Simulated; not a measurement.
# SnPPt5: a trial structure relaxed

Aim: relax SnPPt5 from this start, structure listed in a database for this formula (P4/mmm, No. 123), and see where it ends.

Program: an electronic-structure code. Level of theory: DFT r2SCAN, scalar-relativistic, plane waves, PAW. These are calculated values, not measurements.

## 1. The structure to begin with

The structure is tetragonal, space group P4/mmm (No. 123). Conventional cell: a = 3.996 Å, b = 3.996 Å, c = 7.160 Å, α = 90.00°, β = 90.00°, γ = 90.00°. Sn (site symmetry 4/mmm) is surrounded by 12 Pt at 2.83 to 2.93 Å. Around P (site symmetry 4/mmm) lie 8 Pt at 2.46 Å. Pt (site symmetry 4/mmm) is surrounded by 4 Sn at 2.83 Å and 8 Pt at 2.93 Å. Pt (site symmetry 2mm) is surrounded by 2 P at 2.46 Å and 7 Pt at 2.83 to 2.93 Å and 2 Sn at 2.93 Å.

Structure file:

```xyz
7
Lattice="3.9960 0.0000 0.0000 0.0000 3.9960 0.0000 0.0000 0.0000 7.1602" Properties=species:S:1:pos:R:3 pbc="T T T"
Sn    0.0000    0.0000    0.0000
P     1.9980    1.9980    3.5801
Pt    1.9980    1.9980    0.0000
Pt    1.9980    0.0000    5.0145
Pt    0.0000    1.9980    5.0145
Pt    1.9980    0.0000    2.1457
Pt    0.0000    1.9980    2.1457
```

## 2. Quick check of gap, pressure and forces

File input.yaml:

```yaml
crystal:
  lattice:
    - [3.995954, 0.0, 0.0]
    - [0.0, 3.995954, 0.0]
    - [0.0, 0.0, 7.160219]
  atoms:
    - { symbol: Sn, position: [0.0, 0.0, 0.0] }
    - { symbol: P, position: [0.5, 0.5, 0.5] }
    - { symbol: Pt, position: [0.5, 0.5, 0.0] }
    - { symbol: Pt, position: [0.5, 0.0, 0.700332] }
    - { symbol: Pt, position: [0.0, 0.5, 0.700332] }
    - { symbol: Pt, position: [0.5, 0.0, 0.299668] }
    - { symbol: Pt, position: [0.0, 0.5, 0.299668] }
basis:
  ecutwfc: 500
kpoints:
  mp_grid: { grid: [4, 4, 4] }
hamiltonian:
  xc: r2scan
scf:
  occupations: { method: gaussian, width: 0.1 }
  lower_state_search: "off"
output:
  forces: true
  stress: true
  eigenvalues: true
```

Launch:

```sh
$ dft run input.yaml --threads 1 --pin off --max-ram 2560MiB --backend cpu --events-out ev --progress --plain --runs-dir out
```

The log of the run, shortened:

```text
Warning: RAYON_NUM_THREADS=1 ignored (pool sized by the plan → 1); use --threads N
[...]
Pseudopotentials: kind: paw
Pseudopotential: Sn, paw, valence charge 14, recommended cutoff 500 eV (meta_gga), Sn.paw
Pseudopotential: P, paw, valence charge 5, recommended cutoff 500 eV (meta_gga), P.paw
Pseudopotential: Pt, paw, valence charge 18, recommended cutoff 500 eV (meta_gga), Pt.paw
Functional definition: r2SCAN
[...]
Crystal: 7 atoms, lattice volume = 114.332 Å³
Basis set: ecut = 500 eV, 2915 PW (Γ), exchange–correlation on 120×120×216 points (64 copies of the dense FFT grid, shifted against one another)
Bands: 66, of which v1, the nominal top of the filled ones, is band 55 counted from 1 (54 counted from 0)
[...]
Free energy (F): -69484.564837 eV
[...]
E sigma→0 (E₀):  -69484.554959 eV
Entropy (-TS):   -0.019755 eV (-2.822 meV/atom)
Fermi energy:    19.629294 eV
[...]
--- Forces (eV/Å), atoms counted from 1 ---
  atom   1  Sn    -0.00000000     0.00000000     0.00000000
  atom   2  P     -0.00000000    -0.00000000    -0.00000000
  atom   3  Pt    -0.00000000    -0.00000000    -0.00000000
  atom   4  Pt     0.00000000     0.00000000     0.03596850
  atom   5  Pt     0.00000000     0.00000000     0.03596850
  atom   6  Pt    -0.00000000     0.00000000    -0.03596850
  atom   7  Pt    -0.00000000     0.00000000    -0.03596850
[...]
--- Stress (GPa, compression-positive) ---
       -5.687761      -0.000000      -0.000000
       -0.000000      -5.687761      -0.000000
       -0.000000      -0.000000      -5.896617
  P = ⅓ Tr σ = -5.7574 GPa (-57.574 kbar)
--- Band table (eV; the first three rows and the last of 18) ---
[...]
```

Wall time 19 s (1 thread of Arm Neoverse V2, shared host); peak memory 0.64 GiB.

Read-out: pressure -5.8 GPa, largest force 0.04 eV/Å, gap on this mesh none (metal). Stress or forces are large, so a loose relaxation on a coarse mesh comes first.

(Part 1 of 4 ends here.)
